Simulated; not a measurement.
# BH7N2OSi: reading failed and doubtful runs

3 inputs were typed for BH7N2OSi. Each is run as it stands; the log then has to tell whether the result can be used.

Program: an electronic-structure code, Gaussian basis. Level of theory: the settings change from run to run. These are calculated values, not measurements.

### 1 The relaxed structure

The structure was relaxed beforehand with PBE0-D4 in a triple-zeta def2 set.

SMILES `N[SiH2]B(N)O`, 12 atoms, charge 0, spin multiplicity 1.

Atoms are counted from 1 here; the program's logs count them from 0.

Bond lengths: N1–Si2 1.736 Å, N1–H6 1.009 Å, N1–H7 1.009 Å, Si2–B3 2.030 Å, Si2–H8 1.503 Å, Si2–H9 1.492 Å, B3–N4 1.399 Å, B3–O5 1.375 Å, N4–H10 1.007 Å, N4–H11 1.005 Å, O5–H12 0.957 Å. Angles: Si2–N1–H6 118.7°, Si2–N1–H7 117.8°, H6–N1–H7 109.7°, N1–Si2–B3 107.6°, N1–Si2–H8 115.0°, N1–Si2–H9 106.0°, B3–Si2–H8 110.6°, B3–Si2–H9 112.7°, H8–Si2–H9 104.9°, Si2–B3–N4 117.2°, Si2–B3–O5 124.9°, N4–B3–O5 117.8°, B3–N4–H10 123.1°, B3–N4–H11 121.8°, H10–N4–H11 115.1°, B3–O5–H12 113.4°.

### 2 Input 1

Input file in.yaml:

```yaml
crystal:
  periodic: [false, false, false]
  atoms:
    - {symbol: N, position_ang: [-3.641285, 0.128894, -0.332246]}
    - {symbol: Si, position_ang: [-1.153993, 0.044752, 1.806339]}
    - {symbol: B, position_ang: [2.106221, -0.044731, -0.212720]}
    - {symbol: N, position_ang: [1.961081, -0.909771, -2.706471]}
    - {symbol: O, position_ang: [4.432224, 0.689750, 0.683801]}
    - {symbol: H, position_ang: [-5.401369, -0.242087, 0.297597]}
    - {symbol: H, position_ang: [-3.693833, 1.570997, -1.578518]}
    - {symbol: H, position_ang: [-1.110377, 2.176483, 3.684143]}
    - {symbol: H, position_ang: [-1.539855, -2.279595, 3.355279]}
    - {symbol: H, position_ang: [3.476693, -1.042187, -3.850984]}
    - {symbol: H, position_ang: [0.329716, -1.526215, -3.457207]}
    - {symbol: H, position_ang: [4.380098, 1.329586, 2.375236]}
basis:
  gaussian: {orbitals: ANO-RCC-VTZP}
hamiltonian: {xc: {name: HF}}
correlation: {method: mp2, electrons: outside_noble_gas}
```

Launch:

```bash
> dft run in.yaml --threads 4 --pin off --events-out ev --progress --plain --max-ram 10444MiB
```

Standard output, shortened:

```text
Functional definition: HF
  name "HF"
  cite "Fock, Z. Phys. 61, 126 (1930) doi:10.1007/BF01340294"
  parent pbe
[...]
1480 factors; integrals over basis functions are off by at most 1.2e-3 eV
[...]
mean field -13618.84663386 eV, -500.4833826086 hartree, gradient 2.3e-6 eV, S^2 0.000000; 20 other end points of the search recorded, 0 dependent functions left out; unrestricted orbitals would lower it
[...]
unrestricted determinant -13636.86222258 eV, -501.1454432828 hartree, S^2 7.7988
9 core orbitals not correlated: weight in the atoms' cores, before any rotation towards them, 1.000 or more for the frozen orbitals, at most 0.000 for the correlated occupied ones
reference -13618.84663386 eV, -500.4833826086 hartree; 15, 15 occupied and 228, 228 virtual orbitals, 1480 factors
second order -29.76788685 eV of doubles, -0.00000000 eV of singles
Total energy: -13648.61452071 eV, -501.5773322728 hartree
Relativity: scalar
```

It took 27 s on 4 threads of AMD EPYC 9R45, shared host; peak memory 0.82 GiB.

What is wrong: The run converged, but a converged run isn't a right one. The coordinates are in bohr but typed as ångström. The shortest distance is 1.81 Å (O5–H12), against 0.96 Å in the relaxed molecule. Its energy is no property of the relaxed molecule. Cure: take the coordinates from the file in ångström.

### 3 Input 2

Input file in.yaml:

```yaml
crystal:
  periodic: [false, false, false]
  atoms:
    - {symbol: N, position_ang: [-1.926884, 0.068208, -0.175817]}
    - {symbol: Si, position_ang: [-0.610667, 0.023682, 0.955873]}
    - {symbol: B, position_ang: [1.114564, -0.023670, -0.112566]}
    - {symbol: N, position_ang: [1.037759, -0.481430, -1.432202]}
    - {symbol: O, position_ang: [2.345431, 0.365000, 0.361852]}
    - {symbol: H, position_ang: [-2.858280, -0.128107, 0.157482]}
    - {symbol: H, position_ang: [-1.954691, 0.831335, -0.835315]}
    - {symbol: H, position_ang: [-0.587586, 1.151745, 1.949564]}
    - {symbol: H, position_ang: [-0.814856, -1.206309, 1.775537]}
    - {symbol: H, position_ang: [1.839786, -0.551502, -2.037852]}
    - {symbol: H, position_ang: [0.174478, -0.807638, -1.829474]}
    - {symbol: H, position_ang: [2.317847, 0.703586, 1.256920]}
basis:
  gaussian: {orbitals: "6-31++G**"}
magnetization: {spin_polarized: true, initial_magnetization: 1}
hamiltonian: {xc: {name: wB97X}}
accuracy: high
output: {forces: true}
```

Launched as before.

Standard output:

```text
Error: a molecule whose nuclei and cores have a total charge of 48 cannot have a net charge of 0 together with 1 unpaired electrons
```

It took 0.05 s on 4 threads of AMD EPYC 9R45, shared host.

Diagnosis: Refused before any calculation. The number of unpaired electrons doesn't fit the electron count. Fix: make charge and initial_magnetization agree: an even electron count takes an even number of unpaired electrons.

### 4 Input 3

Input file in.yaml:

```yaml
crystal:
  periodic: [false, false, false]
  atoms:
    - {symbol: N, position_ang: [-1.890838, 0.156503, -0.169878]}
    - {symbol: Si, position_ang: [-0.634640, 0.022762, 0.988867]}
    - {symbol: B, position_ang: [1.174076, -0.069768, -0.072031]}
    - {symbol: N, position_ang: [1.006088, -0.481474, -1.417881]}
    - {symbol: O, position_ang: [2.349654, 0.415632, 0.343354]}
    - {symbol: D, position_ang: [-2.740417, -0.173391, 0.074506]}
    - {symbol: H, position_ang: [-2.030761, 0.830913, -0.874898]}
    - {symbol: H, position_ang: [-0.468351, 1.265886, 1.863403]}
    - {symbol: H, position_ang: [-0.843640, -1.248856, 1.834294]}
    - {symbol: H, position_ang: [1.814842, -0.402933, -1.980924]}
    - {symbol: H, position_ang: [0.085301, -0.863081, -1.912885]}
    - {symbol: H, position_ang: [2.205630, 0.774562, 1.184756]}
basis:
  gaussian: {orbitals: aug-cc-pVDZ, point_charges: [{charge: 0.50, position_ang: [5.279, 0.305, -0.234]}]}
hamiltonian: {xc: {name: SVWN5}}
accuracy: high
output: {forces: true}
```

The command is unchanged.

Standard output:

```text
Error: YAML parse error: error: line 9 column 16: `D` is not an element symbol (H … Og, case-exact)
  --> <input>:9:16
   |
 7 |     - {symbol: N, position_ang: [1.006088, -0.481474, -1.417881]}
 8 |     - {symbol: O, position_ang: [2.349654, 0.415632, 0.343354]}
 9 |     - {symbol: D, position_ang: [-2.740417, -0.173391, 0.074506]}
   |                ^ `D` is not an element symbol (H … Og, case-exact)
10 |     - {symbol: H, position_ang: [-2.030761, 0.830913, -0.874898]}
11 |     - {symbol: H, position_ang: [-0.468351, 1.265886, 1.863403]}
   |
```

It took 0.05 s on 4 threads of AMD EPYC 9R45, shared host.

**Diagnosis.** The program refused the input. An element symbol is wrong. Its coordinates are also moved off the relaxed structure (shortest distance 0.93 Å, against 0.96 Å), and have to be restored too. 

### 5 How the tries ended

| input | level | ended | cause | time |
| --- | --- | --- | --- | --- |
| 1 | MP2/ANO-RCC-VTZP | converged | the coordinates are in bohr but typed as ångström | 27 s |
| 2 | wB97X/6-31++G** | refused | the number of unpaired electrons doesn't fit the electron count | 0.05 s |
| 3 | SVWN5/aug-cc-pVDZ | refused | an element symbol is wrong | 0.05 s |

In words: 1 converged, 2 refused. A refusal costs next to no computing time. The dangerous case is the input that converges on a wrong geometry, charge, spin, basis or grid: often only a look at the input shows it.
